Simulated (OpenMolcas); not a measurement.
# Zr²⁺ among point charges: CASSCF and CASPT2 levels and susceptibility

How does a field of 6 point charges split the states of Zr²⁺, and what χT follows?

Program: OpenMolcas 26.06. Level of theory: state-averaged CASSCF and CASPT2, spin-orbit coupling by RASSI with atomic mean-field integrals. These are calculated values, not measurements, unless marked.

**1. Starting point**

```
Species                           : Zr²⁺ (zirconium, Z = 40, 38 electrons)
Basis                             : ANO-RCC-VDZP [6s5p3d1f], 43 functions
Scalar Hamiltonian                : DKH2, point nucleus
Inactive shells                   : 1s 2s 2p 3s 3p 3d 4s 4p
Active space                      : 2 electrons in 5 orbitals (4d)
Some configurations of this space : 4d2
Orbitals                          : optimised for each spin and parity, averaged over all roots
```

Outer shells as boxes (Hund's rule):

4d2
```
4d [↑ ][↑ ][  ][  ][  ]
```

The ion sits among 6 point charges of -0.75 e arranged as an octahedron (Oh), 2.01 Å from the ion.

The work runs as a chain of OpenMolcas steps in one folder; each step below is one input file. Labels, J, g values, rates, χT and fits are worked out afterwards by a script from the matrices that RASSI stores. The input lists half of the charges; inversion (Group=XYZ) makes the rest.

**2. One- and two-electron integrals**

The input, a.inp:

```
&GATEWAY
Coord
1

Zr 0.0 0.0 0.0
Basis=ANO-RCC-VDZP
Group=XYZ
NoMove
AngMom=0.0 0.0 0.0
AMFI
XField
3 Angstrom 0
2.010000 0.000000 0.000000 -0.750000
0.000000 2.010000 0.000000 -0.750000
0.000000 0.000000 2.010000 -0.750000
&SEWARD
```

Started as:

```bash
OMP_NUM_THREADS=1 MOLCAS_MEM=1689 MOLCAS_PROJECT=a pymolcas a.inp > a.log
```

Standard output:

```text
Basis set label: ZR.ANO-RCC...6S5P3D1F.

      Electronic valence basis set:
      ------------------
      Associated Effective Charge  40.000000 au
      Associated Actual Charge     40.000000 au
      Nuclear Model: Point charge

      Shell  nPrim  nBasis  Cartesian Spherical Contaminant
         s      21       6        X
         p      18       5        X
         d      13       3                 X
         f       6       1                 X
                  Relativistic Douglas-Kroll-Hess integrals:
                    - DKH order of Hamiltonian: 2
                    - DKH order of Properties : 0
                  Atomic mean-field integrals
```

**3. CASSCF: triplets of even parity, 10 roots**

The input, a.inp:

```
&RASSCF
FileOrb=start.orb
Symmetry=1
Spin=3
nActEl=2 0 0
Inactive=9 9
Ras2=5 0
CIRoot=10 10 1
SDav=10
CIMx=300
Iter=120 100
PrWF=0.3
OrbListing=Nothing
MaxOrb=0
>>> COPY $Project.JobIph JOB001
```

start.orb holds the contracted functions of the basis, ordered by shell, or the orbitals of the step before.

Standard output:

```text
Wave function specifications:
      -----------------------------

      Number of closed shell electrons          36
      Number of electrons in active shells       2
      Max number of holes in RAS1 space          0
      Max nr of electrons in RAS3 space          0
      Number of inactive orbitals               18
      Number of active orbitals                  5
      Number of secondary orbitals              20
      Spin quantum number                      1.0
      State symmetry                             1
Orbital specifications:
      -----------------------

      Symmetry species                           1   2
                                                ag  au
      Frozen orbitals                            0   0
      Inactive orbitals                          9   9
      Active orbitals                            5   0
      RAS1 orbitals                              0   0
      RAS2 orbitals                              5   0
      RAS3 orbitals                              0   0
      Secondary orbitals                         7  13
      Deleted orbitals                           0   0
      Number of basis functions                 21  22
      Number of CSFs                            10
      Number of root(s) required                10
      Iter CI   SX   CI       RASSCF       Energy    max ROT     max BLB   max BLB  Level Ln srch  Step   QN
          iter iter root      energy       change     param      element    value   shift minimum  type update
 Nr of preliminary CI iterations:   1
      Total energies have been shifted. Add                -3000.00 au
        1   1    5    0  -597.53319120    0.00E+00   6.09E-02    7  10 2  4.29E-02*  0.55   0.00    SX    NO
        2   1    5    0  -597.54031593   -7.12E-03*  2.36E-02   12  19 1  1.08E-02*  0.57   0.00    SX    NO
        3   1    5    0  -597.54123429   -9.18E-04* -1.20E-02   14  21 1  5.52E-03*  0.57   0.00    SX    NO
        4   1    5    0  -597.54145519   -2.21E-04* -6.10E-03   14  21 1  2.80E-03*  0.57   0.00    SX    NO
        5   1    5    0  -597.54151279   -5.76E-05* -6.35E-03   14  21 1  1.44E-03*  0.57   2.06    LS   YES
        6   1    4    0  -597.54153352   -2.07E-05*  2.06E-04    9  19 2  3.65E-04*  0.57   1.02    QN   YES
        7   1    4    0  -597.54153381   -2.85E-07*  1.12E-04    9  19 2  1.24E-04*  0.57   1.55    LS   YES
        8   1    4    0  -597.54153385   -4.06E-08*  6.84E-05    4  17 1  3.74E-05   0.57   1.00    QN   YES
        9   1    3    0  -597.54153385   -5.43E-09   1.80E-05    7  10 2  1.10E-05   0.57   1.25    QN   YES
      Convergence after  9 iterations
       10   1    3    0  -597.54153385   -6.89E-10   1.80E-05    7  10 2  4.56E-06   0.57   1.25    QN   YES
      Natural orbitals and occupation numbers for root  1
      sym 1:   0.962323   0.962323   0.000000   0.037677   0.037677
      Natural orbitals and occupation numbers for root  2
      sym 1:   0.962318   0.037682   0.037682   0.962318  -0.000000
      Natural orbitals and occupation numbers for root  3
      sym 1:   0.037836   0.962164  -0.000000   0.962164   0.037836
::    RASSCF root number  1 Total energy:  -3597.59171614
::    RASSCF root number  2 Total energy:  -3597.59171614
::    RASSCF root number  3 Total energy:  -3597.59171614
::    RASSCF root number  4 Total energy:  -3597.54346446
::    RASSCF root number  5 Total energy:  -3597.54346446
::    RASSCF root number  6 Total energy:  -3597.54346446
::    RASSCF root number  7 Total energy:  -3597.50710365
::    RASSCF root number  8 Total energy:  -3597.50710365
::    RASSCF root number  9 Total energy:  -3597.50710365
::    RASSCF root number 10 Total energy:  -3597.48848577
```

**4. Reference wave functions, singlets of even parity, 15 roots**

The input, a.inp:

```
&RASSCF
FileOrb=start.orb
Symmetry=1
Spin=1
nActEl=2 0 0
Inactive=9 9
Ras2=5 0
CIRoot=15 15 1
SDav=15
CIMx=300
Iter=120 100
PrWF=0.3
OrbListing=Nothing
MaxOrb=0
>>> COPY $Project.JobIph JOB002
```

Started as:

```bash
OMP_NUM_THREADS=1 MOLCAS_MEM=1689 MOLCAS_PROJECT=a pymolcas a.inp > a.log
```

Standard output:

```text
Wave function specifications:
      -----------------------------

      Number of closed shell electrons          36
      Number of electrons in active shells       2
      Max number of holes in RAS1 space          0
      Max nr of electrons in RAS3 space          0
      Number of inactive orbitals               18
      Number of active orbitals                  5
      Number of secondary orbitals              20
      Spin quantum number                      0.0
      State symmetry                             1
Orbital specifications:
      -----------------------

      Symmetry species                           1   2
                                                ag  au
      Frozen orbitals                            0   0
      Inactive orbitals                          9   9
      Active orbitals                            5   0
      RAS1 orbitals                              0   0
      RAS2 orbitals                              5   0
      RAS3 orbitals                              0   0
      Secondary orbitals                         7  13
      Deleted orbitals                           0   0
      Number of basis functions                 21  22
      Number of CSFs                            15
      Number of root(s) required                15
      Iter CI   SX   CI       RASSCF       Energy    max ROT     max BLB   max BLB  Level Ln srch  Step   QN
          iter iter root      energy       change     param      element    value   shift minimum  type update
 Nr of preliminary CI iterations:   1
      Total energies have been shifted. Add                -3000.00 au
        1   1    4    0  -597.50032841    0.00E+00  -1.03E-02   12  19 1 -4.74E-03*  0.56   0.00    SX    NO
        2   1    5    0  -597.50063678   -3.08E-04*  4.33E-03    7  14 2 -3.06E-03*  0.56   0.00    SX    NO
        3   1    5    0  -597.50070091   -6.41E-05* -2.14E-03    7  14 2 -1.45E-03*  0.56   0.00    SX    NO
        4   1    4    0  -597.50071643   -1.55E-05* -1.06E-03    7  14 2 -7.13E-04*  0.56   0.00    SX    NO
        5   1    4    0  -597.50072024   -3.81E-06* -1.04E-03    7  14 2 -3.42E-04*  0.56   1.98    LS   YES
        6   1    4    0  -597.50072149   -1.24E-06*  1.16E-05    8  12 2  4.01E-05   0.56   1.00    QN   YES
        7   1    3    0  -597.50072149   -2.55E-09   1.02E-05    8  12 2  1.34E-05   0.56   1.57    QN   YES
      Convergence after  7 iterations
        8   1    3    0  -597.50072149   -4.13E-10   1.02E-05    9  15 1 -9.32E-07   0.56   1.57    QN   YES
      Natural orbitals and occupation numbers for root  1
      sym 1:   0.027861   0.969383   0.974077   0.028679   0.000000
      Natural orbitals and occupation numbers for root  2
      sym 1:   0.964490   0.026809   0.979316   0.029386   0.000000
      Natural orbitals and occupation numbers for root  3
      sym 1:   0.976229   0.967554   0.028863   0.000000   0.027354
::    RASSCF root number  1 Total energy:  -3597.55385549
::    RASSCF root number  2 Total energy:  -3597.55385549
::    RASSCF root number  3 Total energy:  -3597.55385549
::    RASSCF root number  4 Total energy:  -3597.55308568
::    RASSCF root number  5 Total energy:  -3597.55308568
::    RASSCF root number  6 Total energy:  -3597.51209972
::    RASSCF root number  7 Total energy:  -3597.49858438
::    RASSCF root number  8 Total energy:  -3597.49858438
::    RASSCF root number  9 Total energy:  -3597.49858438
::    RASSCF root number 10 Total energy:  -3597.48923524
::    RASSCF root number 11 Total energy:  -3597.48923524
::    RASSCF root number 12 Total energy:  -3597.48923524
::    RASSCF root number 13 Total energy:  -3597.44184068
::    RASSCF root number 14 Total energy:  -3597.44184068
::    RASSCF root number 15 Total energy:  -3597.38384457
```

**5. RASSI: spin-orbit coupling between the states**

The input, a.inp:

```
&RASSI
NrOfJobIphs=2 10 15
1 2 3 4 5 6 7 8 9 10
1 2 3 4 5 6 7 8 9 10 11 12 13 14 15
IphNames
JOB001
JOB002
EJob
SpinOrbit
DIPRint=1.0
SOCoupling=1000.0
Subsets=2
Property=9
'ANGMOM' 1 'ANGMOM' 2 'ANGMOM' 3 'MLTPL  1' 1 'MLTPL  1' 2 'MLTPL  1' 3
'AMFI' 1 'AMFI' 2 'AMFI' 3
SOProperty=3
'ANGMOM' 1 'ANGMOM' 2 'ANGMOM' 3
```

Standard output:

```text
SPIN-FREE ENERGIES:
  (Shifted by EMIN (a.u.) =      -3597.5917161402)

 SF State       Relative EMIN(au)   Rel lowest level(eV)    D:o, cm**(-1)      L_eff

     1             0.0000000000        0.0000000000              0.0000         2.9
     2             0.0000000000        0.0000000000              0.0000         2.9
     3             0.0000000000        0.0000000000              0.0000         2.9
    11             0.0378606508        1.0302407916           8309.4524         2.9
    12             0.0378606508        1.0302407916           8309.4524         2.9
    13             0.0378606508        1.0302407916           8309.4524         2.9
    14             0.0386304582        1.0511883186           8478.4056         3.1
    15             0.0386304582        1.0511883186           8478.4056         3.1
     4             0.0482516810        1.3129951280          10590.0199         3.0
     5             0.0482516810        1.3129951280          10590.0199         3.0
     6             0.0482516810        1.3129951280          10590.0199         3.0
    16             0.0796164204        2.1664731676          17473.7845         3.3
     9             0.0846124900        2.3024231467          18570.2951         1.2
     7             0.0846124900        2.3024231467          18570.2951         1.2
     8             0.0846124900        2.3024231467          18570.2951         1.2
    17             0.0931317651        2.5342444309          20440.0598         3.3
    18             0.0931317651        2.5342444309          20440.0598         3.3
    19             0.0931317651        2.5342444309          20440.0598         3.3
    20             0.1024809032        2.7886474409          22491.9585         4.0
    21             0.1024809032        2.7886474409          22491.9585         4.0
    22             0.1024809032        2.7886474409          22491.9585         4.0
    10             0.1032303683        2.8090414250          22656.4470         3.0
    23             0.1498754553        4.0783189022          32893.8603         3.1
    24             0.1498754553        4.0783189022          32893.8603         3.1
    25             0.2078715660        5.6564734707          45622.5353         1.9
     Dipole printing threshold changed to   1.00000000E+00
Eigenvalues of complex Hamiltonian:
   -----------------------------------
  (Shifted by EMIN (a.u.) =      -3597.5917161402)

 SO State       Relative EMIN(au)   Rel lowest level(eV)    D:o, cm**(-1)     J-value

     1            -0.0013290470        0.0000000000              0.0000         2.2
     2            -0.0013290470        0.0000000000              0.0000         2.0
     3            -0.0012235040        0.0028719722             23.1640         2.2
     4            -0.0012235040        0.0028719722             23.1640         2.2
     5            -0.0012235040        0.0028719722             23.1640         2.1
     6             0.0010147914        0.0637790919            514.4131         3.0
     7             0.0010147914        0.0637790919            514.4131         3.0
     8             0.0010147914        0.0637790919            514.4131         2.2
     9             0.0021254734        0.0940022890            758.1796         3.0
    10             0.0373887929        1.0535660959           8497.5836         2.3
    11             0.0373887929        1.0535660959           8497.5836         2.3
    12             0.0373887929        1.0535660959           8497.5836         2.3
    13             0.0385739354        1.0858154676           8757.6924         2.4
    14             0.0385739354        1.0858154676           8757.6924         2.5
    15             0.0474552564        1.3274885221          10706.9170         2.4
    16             0.0482402529        1.3488493660          10879.2038         2.5
    17             0.0482402529        1.3488493660          10879.2038         2.4
    18             0.0482402529        1.3488493660          10879.2038         2.4
    19             0.0486844109        1.3609355213          10976.6852         2.8
    20             0.0486844109        1.3609355213          10976.6852         2.5
    21             0.0486844109        1.3609355213          10976.6852         2.8
    22             0.0487599471        1.3629909655          10993.2635         2.7
    23             0.0487599471        1.3629909655          10993.2635         2.9
    24             0.0789464126        2.1844065378          17618.4269         2.4
    25             0.0838411425        2.3175989241          18692.6960         1.1
    26             0.0839209928        2.3197717602          18710.2211         1.1
    27             0.0839209928        2.3197717602          18710.2211         1.0
    28             0.0839209928        2.3197717602          18710.2211         1.0
    29             0.0852148886        2.3549804595          18994.1984         1.9
    30             0.0852148886        2.3549804595          18994.1984         1.2
    31             0.0852148886        2.3549804595          18994.1984         1.9
    32             0.0853885724        2.3597066360          19032.3176         1.1
    33             0.0853885724        2.3597066359          19032.3176         2.0
    34             0.0930391066        2.5678882765          20711.4157         2.6
    35             0.0930391066        2.5678882766          20711.4157         2.7
    36             0.0930391066        2.5678882766          20711.4157         2.5
    37             0.1025213037        2.8259120054          22792.5174         1.6
    38             0.1025213037        2.8259120054          22792.5174         3.7
    39             0.1025213037        2.8259120054          22792.5174         3.7
    40             0.1036309935        2.8561082035          23036.0662         2.6
    41             0.1036309935        2.8561082035          23036.0662         2.8
Weights of the five most important spin-orbit-free states for each spin-orbit state.

 SO State  Total energy (au)           Spin-free states, spin, and weights
 -------------------------------------------------------------------------------------------------------
    1        -0.001329       3 1.0  0.6632    2 1.0  0.1660    1 1.0  0.1657    6 1.0  0.0017    5 1.0  0.0017
    2        -0.001329       1 1.0  0.4976    2 1.0  0.4973    4 1.0  0.0022   14 0.0  0.0016    5 1.0  0.0006
    3        -0.001224       1 1.0  0.4360    3 1.0  0.2882    2 1.0  0.2732    6 1.0  0.0005   11 0.0  0.0004
    4        -0.001224       3 1.0  0.4640    2 1.0  0.3244    1 1.0  0.2090    4 1.0  0.0006    5 1.0  0.0006
    5        -0.001224       2 1.0  0.3998    1 1.0  0.3524    3 1.0  0.2452    6 1.0  0.0006   11 0.0  0.0005
    6         0.001015       3 1.0  0.4993    2 1.0  0.2919    1 1.0  0.2074    4 1.0  0.0006    6 1.0  0.0003
    7         0.001015       3 1.0  0.4993    1 1.0  0.2919    2 1.0  0.2074    4 1.0  0.0006    5 1.0  0.0003
    8         0.001015       2 1.0  0.4993    1 1.0  0.4993    6 1.0  0.0006    5 1.0  0.0006   22 0.0  0.0002
    9         0.002125       1 1.0  0.3331    3 1.0  0.3331    2 1.0  0.3331   16 0.0  0.0005    9 1.0  0.0001
   10         0.037389      13 0.0  0.9563    4 1.0  0.0205    6 1.0  0.0167    5 1.0  0.0038    3 1.0  0.0007
   11         0.037389      12 0.0  0.9563    4 1.0  0.0205    5 1.0  0.0167    6 1.0  0.0039    3 1.0  0.0007
   12         0.037389      11 0.0  0.9564    5 1.0  0.0205    6 1.0  0.0205    2 1.0  0.0007    1 1.0  0.0007
```

Time for these steps: 4.9 s (1 thread, shared host).

States without spin-orbit coupling:

```tsv
state	degeneracy	E (cm-1)	free-ion L (%)
3T1	3	0	F (93)
1T2	3	8309	D (60)
1E	2	8478	D (51)
3T2	3	10590	F (100)
1A1	1	17474	G (72)
3T1	3	18570	P (93)
1T2	3	20440	G (60)
1T1	3	22492	G (100)
3A2	1	22656	F (100)
1E	2	32894	G (51)
1A1	1	45623	S (72)
```

With spin-orbit coupling:

```
E (cm-1)  Degeneracy  Label  2S+1
     0.0           2      E     3
    23.2           3     T2     3
   514.4           3     T1     3
   758.2           1     A1     3
    8498           3     T2     1
    8758           2      E     1
   10707           1     A2     3
   10879           3     T2     3
   10977           3     T1     3
   10993           2      E     3
   17618           1     A1     1
   18693           1     A1     3
   18710           3     T1     3
   18994           3     T2     3
   19032           2      E     3
   20711           3     T2     1
   22793           3     T1     1
   23036           3     T2     3
   33208           2      E     1
   45939           1     A1     1
```

Powder χT (cm³ K/mol): 0.01 at 2 K, 0.02 at 5 K, 0.05 at 10 K, 0.09 at 20 K, 0.16 at 50 K, 0.25 at 100 K, 0.35 at 150 K, 0.44 at 200 K, 0.53 at 250 K, 0.61 at 300 K.

A ligand-field fit to the states below 45000 cm-1 gives 10Dq = 12130 cm-1, B = 589 cm-1 and C = 2325 cm-1 (C/B = 3.95), with a deviation of 193 cm-1.

Orbitals of the lowest block (energies include the constant potential of the surroundings):

```tsv
shell	space	energy (hartree)	mean occupation	⟨r²⟩ (bohr²)
1s	inactive	-664.2841	2.000	0.00182
2s	inactive	-94.1645	2.000	0.0310
2p	inactive	-83.7169	6.000	0.0245
3s	inactive	-16.0649	2.000	0.238
3p	inactive	-12.5548	6.000	0.246
3d	inactive	-6.7749	10.000	0.245
4s	inactive	-1.8753	2.000	1.69
4p	inactive	-0.8678	6.000	2.14
4d	RAS2		2.000	5.63
```

(Continued in part 2 of 2.)

Cost: of two timed runs behind this, the shorter took 1.8 s of wall time and the longer 4.9 s, on one thread (processor not recorded).
